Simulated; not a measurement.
# PdRh: one candidate of a structure search

The task: take a trial cell of PdRh to zero force and stress.

Computed with an electronic-structure code (DFT PBE, scalar-relativistic, plane waves, PAW, unless a step's input says otherwise).

## Step 1: Starting point

The structure is cubic, space group Fm-3m (No. 225). The conventional cell has a = 4.514 Å, b = 4.514 Å, c = 4.514 Å, α = 90.00°, β = 90.00°, γ = 90.00°. Pd (site symmetry m-3m) is surrounded by 6 Rh at 2.26 Å. Rh (site symmetry m-3m) is surrounded by 6 Pd at 2.26 Å.

Structure file:

```xyz
2
Lattice="0.0000 2.2571 2.2571 2.2571 0.0000 2.2571 2.2571 2.2571 0.0000" Properties=species:S:1:pos:R:3 pbc="T T T"
Pd    2.2571    2.2571    2.2571
Rh    0.0000    0.0000    0.0000
```

Recipe of the guess: species swapped into a database cell of KF (Fm-3m, No. 225), with Rh on the K sites and Pd on the F sites. Lengths come from tabulated atomic sizes and are only a guess.

## Step 2: Probe: one point on a coarse mesh

input.yaml reads:

```yaml
crystal:
  lattice:
    - [0.0, 2.25712364, 2.25712364]
    - [2.25712364, 0.0, 2.25712364]
    - [2.25712364, 2.25712364, 0.0]
  atoms:
    - { symbol: Pd, position: [0.5, 0.5, 0.5] }
    - { symbol: Rh, position: [0.0, 0.0, 0.0] }
basis:
  ecutwfc: 420
kpoints:
  mp_grid: { grid: [6, 6, 6] }
hamiltonian:
  xc: pbe
scf:
  occupations: { method: gaussian, width: 0.1 }
  lower_state_search: "off"
output:
  forces: true
  stress: true
  eigenvalues: true
```

Launch:

```console
$ dft run input.yaml --threads 1 --pin off --max-ram 2560MiB --backend cpu --events-out ev --progress --plain --runs-dir out
```

The program printed, shortened:

```text
Warning: RAYON_NUM_THREADS=1 ignored (pool sized by the plan → 1); use --threads N
[...]
Pseudopotentials: kind: paw
Pseudopotential: Pd, paw, valence charge 18, recommended cutoff 420 eV (normal), Pd.paw
Pseudopotential: Rh, paw, valence charge 17, recommended cutoff 420 eV (normal), Rh.paw
Functional definition: PBE
[...]
Crystal: 2 atoms, lattice volume = 22.998 Å³
Basis set: ecut = 420 eV, 459 PW (Γ), exchange–correlation on 48×48×48 points (8 copies of the dense FFT grid, shifted against one another)
Bands: 22, of which v1, the nominal top of the filled ones, is band 18 counted from 1 (17 counted from 0)
Symmetry: 48 space group operations
Space group: Fm-3m (ITA 225), of the structure as read, at distance tolerance 2.8e-5 Å
k-points: 16 of 216
[...]
SCF iter   1: F=—  HF=-13370.409866 eV  |F-HF|=—  |Δ(HF+E_count)|=         —  Δρ=1.51e-2  dr2=8.77e-3  ethr=1.77e-3  ⟨swp⟩=4.9  Hψ=1652  notcnv=0
[...]
SCF iter   6: F=-13370.405696 eV  HF=-13370.405696 eV  |F-HF|=1.62e-8  |Δ(HF+E_count)|=   3.53e-7  Δρ=1.39e-5  dr2=4.14e-8  ethr=2.86e-10  ⟨swp⟩=6.1  Hψ=1442  notcnv=0
[...]
SCF converged after 6 iterations
Free energy (F): -13370.405696 eV
[...]
E sigma→0 (E₀):  -13370.399745 eV
Entropy (-TS):   -0.011903 eV (-5.951 meV/atom)
Fermi energy:    28.124055 eV
[...]
--- Forces (eV/Å), atoms counted from 1 ---
  atom   1  Pd     0.00000000    -0.00000000    -0.00000000
  atom   2  Rh    -0.00000000     0.00000000     0.00000000
[...]
--- Stress (GPa, compression-positive) ---
      161.864878       0.000000       0.000000
        0.000000     161.864878       0.000000
        0.000000      -0.000000     161.864878
  P = ⅓ Tr σ = 161.8649 GPa (1618.649 kbar)
--- Band table (eV; the first three rows and the last of 16) ---
  k-point 0: bands = ["-58.0202", "-50.7133", "-23.8750", "-23.8750", "-23.8750", "-18.6579", "-18.6579", "-18.6579", "18.7389", "19.5729", "19.5729", "20.3582", "20.3582", "20.3582", "28.7690", "28.7690", "28.7690", "31.4758", "31.4758", "37.1908", "43.7121", "43.7121"]
[...]
```

Run time: 0.87 s. Hardware: 1 thread of Intel Xeon Platinum 8259CL at 2.50GHz (Skylake/Cascade Lake), shared host; peak memory 0.42 GiB.

From the probe: pressure 161.9 GPa, largest force 0.00 eV/Å, gap on this mesh none (metal). A cheap, loose relaxation comes first.

## Step 3: Coarse relaxation

input.yaml: that of step 2 with these lines changed.

```diff
@@ -21 +21,6 @@
   eigenvalues: true
+relax:
+  adjacent_minimum: "off"
+  f_tol: 0.04
+  max_steps: 70
+  cell: { stress_tol: 0.4 }
```

Launch:

```console
$ dft run input.yaml --threads 1 --pin off --max-ram 2560MiB --backend cpu --events-out ev --progress --plain --runs-dir out
```

The program printed:

```text
Warning: RAYON_NUM_THREADS=1 ignored (pool sized by the plan → 1); use --threads N
Engine: dft, x86_64-unknown-linux-gnu
[... 4 set-up lines as earlier in the session ...]
  parameter kappa = 0.804
  parameter beta = 0.06672455060314922
  exchange = pbe_x(kappa = kappa, mu = beta*pi^2/3)
  correlation = pbe_c(beta = beta)
Crystal: 2 atoms, lattice volume = 22.998 Å³
Basis set: ecut = 420 eV, 459 PW (Γ), exchange–correlation on 48×48×48 points (8 copies of the dense FFT grid, shifted against one another)
Bands: 22, of which v1, the nominal top of the filled ones, is band 18 counted from 1 (17 counted from 0)
[... 2 set-up lines as earlier in the session ...]
k-points: 16 of 216
Non-local potential: Pd, projectors of the file, l = 0: 2, l = 1: 2, l = 2: 2, l = 3: 1
Non-local potential: Rh, projectors of the file, l = 0: 3, l = 1: 2, l = 2: 2, l = 3: 1
PAW form: soft (Blöchl's): semilocal exchange-correlation on the pseudo side does not see the compensation charge
PAW one-centre angular grid: Pd, 590 points (default); XC on 64 Gauss nodes
PAW one-centre angular grid: Rh, 590 points (default); XC on 64 Gauss nodes
Initial density: superposition of atomic densities (neutral atoms: chi_scale 0, normalization atom), corrected by the library's trained network
Initial wavefunctions: pseudopotential atomic-orbital guess
Functional: x = pbe(κ = 0.804, μ = 0.2195149727645171), c = pbe(β = 0.06672455060314922)
SCF iter   1: F=—  HF=-13370.409866 eV  |F-HF|=—  |Δ(HF+E_count)|=         —  Δρ=1.51e-2  dr2=8.77e-3  ethr=1.77e-3  ⟨swp⟩=4.9  Hψ=1652  notcnv=0
preconditioner: auto → Kerker (q_TF=auto, 2.926 Å⁻¹)  [metal: Δε(μ)=0.052 eV  Ē_g=11.313 eV  σ=0.100 eV  W_gap=0.28  n_scr=14 (ndim 8)  ℏωp=33.8 eV  f_vac=0.000  D(μ)=2.38/eV (n_scr^D=26)]
SCF iter   2: F=—  HF=-13370.406727 eV  |F-HF|=—  |Δ(HF+E_count)|=   3.14e-3  Δρ=8.05e-3  dr2=2.49e-3  ethr=2.50e-5  ⟨swp⟩=1.1  Hψ=481  notcnv=0
SCF iter   3: F=—  HF=-13370.405707 eV  |F-HF|=—  |Δ(HF+E_count)|=   1.02e-3  Δρ=7.29e-4  dr2=5.60e-5  ethr=7.12e-6  ⟨swp⟩=1.2  Hψ=388  notcnv=0
SCF iter   4: F=—  HF=-13370.405699 eV  |F-HF|=—  |Δ(HF+E_count)|=   8.45e-6  Δρ=3.11e-4  dr2=2.40e-5  ethr=1.60e-7  ⟨swp⟩=2.9  Hψ=648  notcnv=0
SCF iter   5: F=—  HF=-13370.405696 eV  |F-HF|=—  |Δ(HF+E_count)|=   2.71e-6  Δρ=1.15e-4  dr2=8.91e-7  ethr=6.86e-8  ⟨swp⟩=2.1  Hψ=421  notcnv=0
SCF iter   6: F=-13370.405696 eV  HF=-13370.405696 eV  |F-HF|=1.62e-8  |Δ(HF+E_count)|=   3.53e-7  Δρ=1.39e-5  dr2=4.14e-8  ethr=2.86e-10  ⟨swp⟩=6.1  Hψ=1442  notcnv=0
SCF 1 converged in 6 iterations: F = -13370.405696 eV  dr2 = 4.14e-8
relax step   1: F+E_penalty+E_count = -13370.40569616 eV  Δ(F+E_penalty+E_count) = +0.000e0 eV  max|allowed force component| = 3.971e-29 eV/Å  Δτ_max = 0.0000 Å  P = +161.865 GPa  Ω = 22.998 Å³  (6 SCF iters, dr2 threshold 1.00e-7 eV, accepted)
Crystal: 2 atoms, lattice volume = 26.528 Å³
Basis set: ecut = 420 eV, 531 PW (Γ), exchange–correlation on 48×48×48 points (8 copies of the dense FFT grid, shifted against one another)
Initial density: handed on by an earlier stage of this run
Initial wavefunctions: those handed on with the density
iter 1 solved again at ethr=4.03e-4 eV; its pass at ethr=3.10e-3 eV (dr2=1.41e-1 eV) is discarded
SCF iter   1: F=—  HF=-13372.887215 eV  |F-HF|=—  |Δ(HF+E_count)|=         —  Δρ=2.02e-2  dr2=1.41e-1  ethr=4.03e-4  ⟨swp⟩=1.0  Hψ=1829  notcnv=0
preconditioner: auto → Kerker (q_TF=auto, 2.857 Å⁻¹)  [metal: Δε(μ)=0.042 eV  Ē_g=9.847 eV  σ=0.100 eV  W_gap=0.23  n_scr=14 (ndim 8)  ℏωp=31.4 eV  f_vac=0.000  D(μ)=2.87/eV (n_scr^D=50)]
SCF iter   2: F=—  HF=-13372.871062 eV  |F-HF|=—  |Δ(HF+E_count)|=   1.62e-2  Δρ=1.07e-2  dr2=4.08e-2  ethr=4.03e-4  ⟨swp⟩=1.5  Hψ=370  notcnv=0
SCF iter   3: F=—  HF=-13372.863965 eV  |F-HF|=—  |Δ(HF+E_count)|=   7.10e-3  Δρ=1.79e-3  dr2=6.97e-4  ethr=1.17e-4  ⟨swp⟩=1.5  Hψ=363  notcnv=0
SCF iter   4: F=—  HF=-13372.863909 eV  |F-HF|=—  |Δ(HF+E_count)|=   5.61e-5  Δρ=2.44e-4  dr2=1.05e-5  ethr=1.99e-6  ⟨swp⟩=2.8  Hψ=678  notcnv=0
SCF iter   5: F=—  HF=-13372.863907 eV  |F-HF|=—  |Δ(HF+E_count)|=   1.91e-6  Δρ=7.71e-5  dr2=1.13e-6  ethr=3.00e-8  ⟨swp⟩=2.4  Hψ=570  notcnv=0
SCF iter   6: F=-13372.863907 eV  HF=-13372.863907 eV  |F-HF|=9.94e-8  |Δ(HF+E_count)|=   6.97e-8  Δρ=2.35e-5  dr2=1.67e-7  ethr=5.71e-10  ⟨swp⟩=5.1  Hψ=1544  notcnv=0
SCF 2 converged in 6 iterations: F = -13372.863907 eV  dr2 = 1.67e-7
relax step   2: F+E_penalty+E_count = -13372.86390693 eV  Δ(F+E_penalty+E_count) = -2.458e0 eV  max|allowed force component| = 1.828e-29 eV/Å  Δτ_max = 0.0000 Å  P = +71.810 GPa  Ω = 26.528 Å³  energy of the carried Pulay correction = -4.075e-3 eV  (6 SCF iters, dr2 threshold 2.00e-7 eV, accepted)
Crystal: 2 atoms, lattice volume = 30.212 Å³
Basis set: ecut = 420 eV, 609 PW (Γ), exchange–correlation on 48×48×48 points (8 copies of the dense FFT grid, shifted against one another)
iter 1 solved again at ethr=3.95e-4 eV; its pass at ethr=3.10e-3 eV (dr2=1.38e-1 eV) is discarded
SCF iter   1: F=—  HF=-13373.914746 eV  |F-HF|=—  |Δ(HF+E_count)|=         —  Δρ=1.73e-2  dr2=1.39e-1  ethr=3.95e-4  ⟨swp⟩=1.0  Hψ=1795  notcnv=0
preconditioner: auto → Kerker (q_TF=auto, 2.796 Å⁻¹)  [metal: Δε(μ)=0.016 eV  Ē_g=8.750 eV  σ=0.100 eV  W_gap=0.09  n_scr=14 (ndim 8)  ℏωp=29.4 eV  f_vac=0.000  D(μ)=3.38/eV (n_scr^D=58)]
SCF iter   2: F=—  HF=-13373.900239 eV  |F-HF|=—  |Δ(HF+E_count)|=   1.45e-2  Δρ=9.37e-3  dr2=4.01e-2  ethr=3.95e-4  ⟨swp⟩=1.1  Hψ=353  notcnv=0
SCF iter   3: F=—  HF=-13373.893562 eV  |F-HF|=—  |Δ(HF+E_count)|=   6.68e-3  Δρ=1.51e-3  dr2=6.94e-4  ethr=1.14e-4  ⟨swp⟩=1.0  Hψ=352  notcnv=0
SCF iter   4: F=—  HF=-13373.893493 eV  |F-HF|=—  |Δ(HF+E_count)|=   6.91e-5  Δρ=3.11e-4  dr2=2.09e-5  ethr=1.98e-6  ⟨swp⟩=2.5  Hψ=633  notcnv=0
SCF iter   5: F=—  HF=-13373.893502 eV  |F-HF|=—  |Δ(HF+E_count)|=   8.30e-6  Δρ=1.03e-4  dr2=3.06e-6  ethr=5.98e-8  ⟨swp⟩=2.2  Hψ=614  notcnv=0
SCF iter   6: F=—  HF=-13373.893502 eV  |F-HF|=—  |Δ(HF+E_count)|=   4.06e-7  Δρ=2.66e-5  dr2=2.25e-7  ethr=8.74e-9  ⟨swp⟩=2.1  Hψ=467  notcnv=0
SCF iter   7: F=-13373.893502 eV  HF=-13373.893502 eV  |F-HF|=6.34e-9  |Δ(HF+E_count)|=   5.91e-8  Δρ=7.46e-6  dr2=1.59e-8  ethr=5.71e-10  ⟨swp⟩=3.9  Hψ=1080  notcnv=0
SCF 3 converged in 7 iterations: F = -13373.893502 eV  dr2 = 1.59e-8
relax step   3: F+E_penalty+E_count = -13373.89350215 eV  Δ(F+E_penalty+E_count) = -1.030e0 eV  max|allowed force component| = 3.261e-29 eV/Å  Δτ_max = 0.0000 Å  P = +23.077 GPa  Ω = 30.212 Å³  energy of the carried Pulay correction = -7.757e-3 eV  (7 SCF iters, dr2 threshold 2.00e-7 eV, accepted)
[... 12 lines left out ...]
relax step   4: F+E_penalty+E_count = -13374.08292818 eV  Δ(F+E_penalty+E_count) = -1.894e-1 eV  max|allowed force component| = 7.783e-29 eV/Å  Δτ_max = 0.0000 Å  P = -3.308 GPa  Ω = 33.672 Å³  energy of the carried Pulay correction = -1.079e-2 eV  (7 SCF iters, dr2 threshold 2.00e-7 eV, accepted)
[... 11 lines left out ...]
relax step   5: F+E_penalty+E_count = -13374.08870753 eV  Δ(F+E_penalty+E_count) = -5.779e-3 eV  max|allowed force component| = 1.264e-29 eV/Å  Δτ_max = 0.0000 Å  P = +0.307 GPa  Ω = 33.110 Å³  energy of the carried Pulay correction = -1.032e-2 eV  (6 SCF iters, dr2 threshold 2.00e-7 eV, accepted)
[... 12 lines left out ...]
relax step   6: F+E_penalty+E_count = -13374.16292498 eV  Δ(F+E_penalty+E_count) = -7.422e-2 eV  max|allowed force component| = 9.072e-30 eV/Å  Δτ_max = 0.0000 Å  P = +4.700 GPa  Ω = 33.110 Å³  stress off target by 4.70e0 GPa  SCF on the basis re-selected at this cell (its energy is not comparable with the rows above)  (7 SCF iters)
[... 12 lines left out ...]
relax step   7: F+E_penalty+E_count = -13374.17565649 eV  Δ(F+E_penalty+E_count) = -1.273e-2 eV  max|allowed force component| = 1.328e-29 eV/Å  Δτ_max = 0.0000 Å  P = +1.181 GPa  Ω = 33.835 Å³  energy of the carried Pulay correction = -4.146e-4 eV  (6 SCF iters, dr2 threshold 2.00e-7 eV, accepted)
[... 11 lines left out ...]
relax step   8: F+E_penalty+E_count = -13374.17645703 eV  Δ(F+E_penalty+E_count) = -8.005e-4 eV  max|allowed force component| = 2.682e-29 eV/Å  Δτ_max = 0.0000 Å  P = +0.117 GPa  Ω = 34.072 Å³  energy of the carried Pulay correction = -5.694e-4 eV  (6 SCF iters, dr2 threshold 2.00e-7 eV, accepted)
iter 1 solved again at ethr=4.11e-8 eV; its pass at ethr=3.10e-3 eV (dr2=1.44e-5 eV) is discarded
SCF iter   1: F=—  HF=-13374.176776 eV  |F-HF|=—  |Δ(HF+E_count)|=         —  Δρ=3.15e-4  dr2=1.03e-6  ethr=4.11e-8  ⟨swp⟩=2.6  Hψ=2356  notcnv=0
preconditioner: auto → Kerker (q_TF=auto, 2.741 Å⁻¹)  [metal: Δε(μ)=0.009 eV  Ē_g=7.759 eV  σ=0.100 eV  W_gap=0.05  n_scr=14 (ndim 8)  ℏωp=27.7 eV  f_vac=0.000  D(μ)=4.00/eV (n_scr^D=58)]
SCF iter   2: F=—  HF=-13374.176894 eV  |F-HF|=—  |Δ(HF+E_count)|=   1.18e-4  Δρ=1.60e-4  dr2=2.57e-7  ethr=2.93e-9  ⟨swp⟩=1.0  Hψ=352  notcnv=0
SCF iter   3: F=—  HF=-13374.176934 eV  |F-HF|=—  |Δ(HF+E_count)|=   4.00e-5  Δρ=7.88e-6  dr2=1.54e-9  ethr=7.34e-10  ⟨swp⟩=2.9  Hψ=499  notcnv=0
iter 4 did not close the SCF: its close was put off for the readings that it lacked (scf_convergence_deferred on its scf_iter line)
SCF iter   4: F=-13374.176934 eV  HF=-13374.176934 eV  |F-HF|=8.37e-11  |Δ(HF+E_count)|=   8.46e-8  Δρ=5.23e-7  dr2=3.32e-11  ethr=4.39e-12  ⟨swp⟩=2.8  Hψ=638  notcnv=0
iter 5 did not close the SCF: its close was put off for the readings that it lacked (scf_convergence_deferred on its scf_iter line)
SCF iter   5: F=-13374.176934 eV  HF=-13374.176934 eV  |F-HF|=1.09e-11  |Δ(HF+E_count)|=  8.00e-11  Δρ=1.75e-7  dr2=6.64e-12  ethr=1.00e-12  ⟨swp⟩=1.0  Hψ=352  notcnv=0
iter 6 did not close the SCF: its close was put off for the readings that it lacked (scf_convergence_deferred on its scf_iter line)
SCF iter   6: F=-13374.176934 eV  HF=-13374.176934 eV  |F-HF|=1.82e-12  |Δ(HF+E_count)|=  1.09e-11  Δρ=4.31e-8  dr2=6.43e-13  ethr=1.00e-12  ⟨swp⟩=1.0  Hψ=352  notcnv=0
iter 7 did not close the SCF: its close was put off for the readings that it lacked (scf_convergence_deferred on its scf_iter line)
SCF iter   7: F=-13374.176934 eV  HF=-13374.176934 eV  |F-HF|=3.64e-12  |Δ(HF+E_count)|=  3.64e-12  Δρ=1.21e-8  dr2=4.73e-14  ethr=1.00e-12  ⟨swp⟩=1.0  Hψ=352  notcnv=0
SCF iter   8: F=-13374.176934 eV  HF=-13374.176934 eV  |F-HF|=1.82e-12  |Δ(HF+E_count)|=  1.82e-12  Δρ=2.99e-9  dr2=2.08e-15  ethr=1.00e-12  ⟨swp⟩=1.0  Hψ=768  notcnv=0
SCF 9 converged in 8 iterations: F = -13374.176934 eV  dr2 = 2.08e-15
relax step   9: F+E_penalty+E_count = -13374.17693380 eV  Δ(F+E_penalty+E_count) = -4.768e-4 eV  max|allowed force component| = 1.578e-29 eV/Å  Δτ_max = 0.0000 Å  P = +0.071 GPa  Ω = 34.072 Å³  stress off target by 7.09e-2 GPa  SCF on the basis re-selected at this cell (its energy is not comparable with the rows above)  (8 SCF iters)
basis re-selected at this cell: Δ(F+E_penalty+E_count) = -4.768e-4 eV, ΔP = -0.046 GPa vs the last step (what re-selecting the basis moved, of the pressure what is left beyond the Pulay correction that the steps carried, after the strain that the cell walked since its last selection, with what the two solves' SCF thresholds leave and, on support functions, any second-order correction that the steps lacked; it is no measure of the basis error at this ecutwfc). This SCF's stress stands 7.09e-2 GPa from its target on what of the cell is left free (relax.cell.stress_tol is 4.00e-1 GPa) and its largest allowed force component is 1.58e-29 eV/Å (relax.f_tol is 4.00e-2 eV/Å): within both
SCF converged after 8 iterations
Free energy (F): -13374.176934 eV
Harris-Foulkes:  -13374.176934 eV  (|F-HF|=1.82e-12)
Internal energy: -13374.156933 eV  (E = F + TS)
E sigma→0 (E₀):  -13374.166933 eV
Entropy (-TS):   -0.020001 eV (-10.000 meV/atom)
Fermi energy:    16.801431 eV
--- Per-component energies (eV) ---
  E_band       = -361.781371
  E_kinetic    = 1086.956796
  E_local      = -3954.190543  (includes V_loc(G=0)·N_el)
  E_nonlocal   = 575.015519
  E_hartree    = 1510.687483
  E_xc         = -388.804571
  E_vxc        = -487.712093  (∫ρ·V_xc dr)
  E_paw        = -7338.681620  (= ΣΔE_a)
  E_vpaw       = -603.227212  (= ΣTr[D̂ρ^β])
  E_aug_tail   = 0.001194  (compensation charges beyond the density's cutoff)
  E_ewald      = -4865.141192
  E_smearing   = -0.020001  (= −TS)
  E_closure    = 0.000000  (closes the sum)
  Σ components = -13374.176934   (vs F -13374.176934, Δ=0.00e0)
--- Forces (eV/Å), atoms counted from 1 ---
  atom   1  Pd     0.00000000    -0.00000000     0.00000000
  atom   2  Rh    -0.00000000     0.00000000    -0.00000000
  max |Σ_I F_I| component: 2.73e-29 eV/Å
--- Stress (GPa, compression-positive) ---
        0.070947       0.000000       0.000000
        0.000000       0.070947      -0.000000
        0.000000      -0.000000       0.070947
  P = ⅓ Tr σ = 0.0709 GPa (0.709 kbar)
--- Band table (eV; the first three rows and the last of 16) ---
  k-point 0: bands = ["-67.7654", "-61.0328", "-33.4915", "-33.4915", "-33.4915", "-28.9356", "-28.9356", "-28.9356", "10.4083", "11.9029", "11.9029", "12.5516", "12.5516", "12.5516", "17.1130", "17.1130", "17.1130", "18.5405", "18.5405", "27.3932", "28.2659", "28.2659"]
  k-point 1: bands = ["-67.7650", "-61.0328", "-33.4930", "-33.4906", "-33.4906", "-28.9441", "-28.9397", "-28.9397", "10.9727", "12.1828", "12.1828", "12.6061", "12.8327", "12.8327", "16.8097", "16.8689", "16.8689", "17.8212", "17.8212", "25.3656", "28.1742", "28.7995"]
  k-point 2: bands = ["-67.7643", "-61.0328", "-33.4959", "-33.4887", "-33.4887", "-28.9609", "-28.9477", "-28.9477", "12.3650", "12.8700", "12.9703", "12.9703", "13.5827", "13.5827", "16.0495", "16.0495", "16.3265", "16.4378", "16.4378", "21.0404", "29.6392", "29.6496"]
  k-point 15: bands = ["-67.7637", "-61.0322", "-33.5113", "-33.5047", "-33.4932", "-28.9523", "-28.9438", "-28.9409", "12.1512", "12.5884", "12.9650", "13.6084", "13.7402", "14.7798", "16.0493", "16.0948", "16.4897", "16.8007", "18.7750", "21.0554", "22.1838", "22.4055"]
--- Relaxed structure (7 steps of the walk, 7 accepted, 2 SCFs on fresh bases) ---
  F+E_penalty+E_count = -13374.17693380 eV   max|allowed force component| = 1.578e-29 eV/Å   (the final SCF, on the basis selected at the relaxed cell)
  cell:  # Å, volume = 34.0719 Å³
    - [-2.71726638816345e-33, 2.57309385629738, 2.57309385629738]
    - [2.57309385629738, -1.0827663445318327e-34, 2.57309385629738]
    - [2.57309385629738, 2.57309385629738, 1.4211311060497858e-33]
  atoms:
    - { symbol: Pd, position: [0.5, 0.5, 0.5] }
    - { symbol: Rh, position: [5.777331127953518e-36, -1.1110252169192292e-35, -3.1108706073273604e-36] }
```

Run time: 8.7 s. Hardware: 1 thread of Intel Xeon Platinum 8259CL at 2.50GHz (Skylake/Cascade Lake), shared host; peak memory 0.44 GiB.

The steps of the relaxation:

```csv
step,energy from step 1 (eV/cell),largest force component (eV/Å),pressure (GPa),volume (Å³)
1,0.0000,0.0000,161.86,23.00
2,-2.4582,0.0000,71.81,26.53
3,-3.4878,0.0000,23.08,30.21
4,-3.6772,0.0000,-3.31,33.67
5,-3.6830,0.0000,0.31,33.11
6,-3.7572,0.0000,4.70,33.11
7,-3.7700,0.0000,1.18,33.83
8,-3.7708,0.0000,0.12,34.07
9,-3.7712,0.0000,0.07,34.07
```

Step 1 is the start. Steps 6, 9 each repeat the geometry before them on a plane-wave basis chosen anew, so the energy can jump there without any move.

Lengths and angles in the start's conventional setting:

|  | before | after | change |
| --- | --- | --- | --- |
| a (Å) | 4.514 | 5.146 | +14.0 % |
| b (Å) | 4.514 | 5.146 | +14.0 % |
| c (Å) | 4.514 | 5.146 | +14.0 % |
| volume (Å³/atom) | 11.50 | 17.04 | +48.1 % |
| shortest distance (Å) | 2.257 | 2.573 | +14.0 % |
| space group (0.01 Å) | Fm-3m | Fm-3m | same |

The run keeps the 48 symmetry operations of the start, so it could not have lowered the symmetry.

## Step 4: Spin check on a coarse mesh

input.yaml reads:

```yaml
crystal:
  lattice:
    - [0.0, 2.5730938563, 2.5730938563]
    - [2.5730938563, 0.0, 2.5730938563]
    - [2.5730938563, 2.5730938563, 0.0]
  atoms:
    - { symbol: Pd, position: [0.5, 0.5, 0.5], spin: 1.0 }
    - { symbol: Rh, position: [0.0, 0.0, 0.0], spin: 1.0 }
basis:
  ecutwfc: 420
kpoints:
  mp_grid: { grid: [6, 6, 6] }
hamiltonian:
  xc: pbe
scf:
  occupations: { method: gaussian, width: 0.1 }
  lower_state_search: "off"
output:
  forces: true
  stress: true
  eigenvalues: true
  populations: true
magnetization:
  spin_polarized: true
```

Launch:

```console
$ dft run input.yaml --threads 1 --pin off --max-ram 2560MiB --backend cpu --events-out ev --progress --plain --runs-dir out
```

The program printed, shortened:

```text
[...]
SCF converged after 19 iterations
Magnetization: 0.0652 μB (17.5326 up, 17.4674 down)
Absolute magnetization: 0.0693 μB (∫|ρ↑−ρ↓|, with the PAW one-centre terms)
Spin contamination: 0.0001 ħ² per cell (⟨S²⟩ above its minimum at these occupations)
Per-site moments (μB) at R_I (Å): [(0.023632910967674683, 1.06140121572375), (0.041220326021106285, 1.06140121572375)]
Free energy (F): -13374.176935 eV
[...]
E sigma→0 (E₀):  -13374.167008 eV
Entropy (-TS):   -0.019853 eV (-9.926 meV/atom)
Fermi energy:    16.801272 eV
[...]
--- Forces (eV/Å), atoms counted from 1 ---
  atom   1  Pd     0.00000000     0.00000000     0.00000000
  atom   2  Rh    -0.00000000     0.00000000    -0.00000000
[...]
--- Stress (GPa, compression-positive) ---
        0.074444      -0.000000      -0.000000
       -0.000000       0.074444      -0.000000
        0.000000      -0.000000       0.074444
  P = ⅓ Tr σ = 0.0744 GPa (0.744 kbar)
--- Band table (eV; the first three rows and the last of 32) ---
  k-point 0 ↑: bands = ["-67.7752", "-61.0490", "-33.5015", "-33.5015", "-33.5015", "-28.9525", "-28.9525", "-28.9525", "10.4071", "11.8975", "11.8975", "12.5403", "12.5403", "12.5403", "17.0954", "17.0954", "17.0954", "18.5317", "18.5317", "27.3945", "28.2638", "28.2638", "28.2638"]
[...]
--- Löwdin populations: 2 sites ---
  site symbol       q [e]    m [muB]
     0     Pd     17.1321     0.0220
     1     Rh     17.5564     0.0446
  spilling = 0.008899 (of n_electrons = 35.000000)
```

Wall time 3.7 s (1 thread of Intel Xeon Platinum 8259CL at 2.50GHz (Skylake/Cascade Lake), shared host); peak memory 0.42 GiB.

Per atom:

```csv
atom,Löwdin electrons
Pd1,17.13
Rh2,17.56
```

The Löwdin counts miss 0.31 of the 35 electrons, which the atomic orbitals do not span, so they are no charges.

The same cell is solved with trial moments on Pd and Rh. The largest site moment that stays is 0.04 μB and the cell's total 0.07 μB. The workflow keeps spin only above 0.25 μB on a site, so the next run goes without spin.

(Part 1 of 2 ends here.)
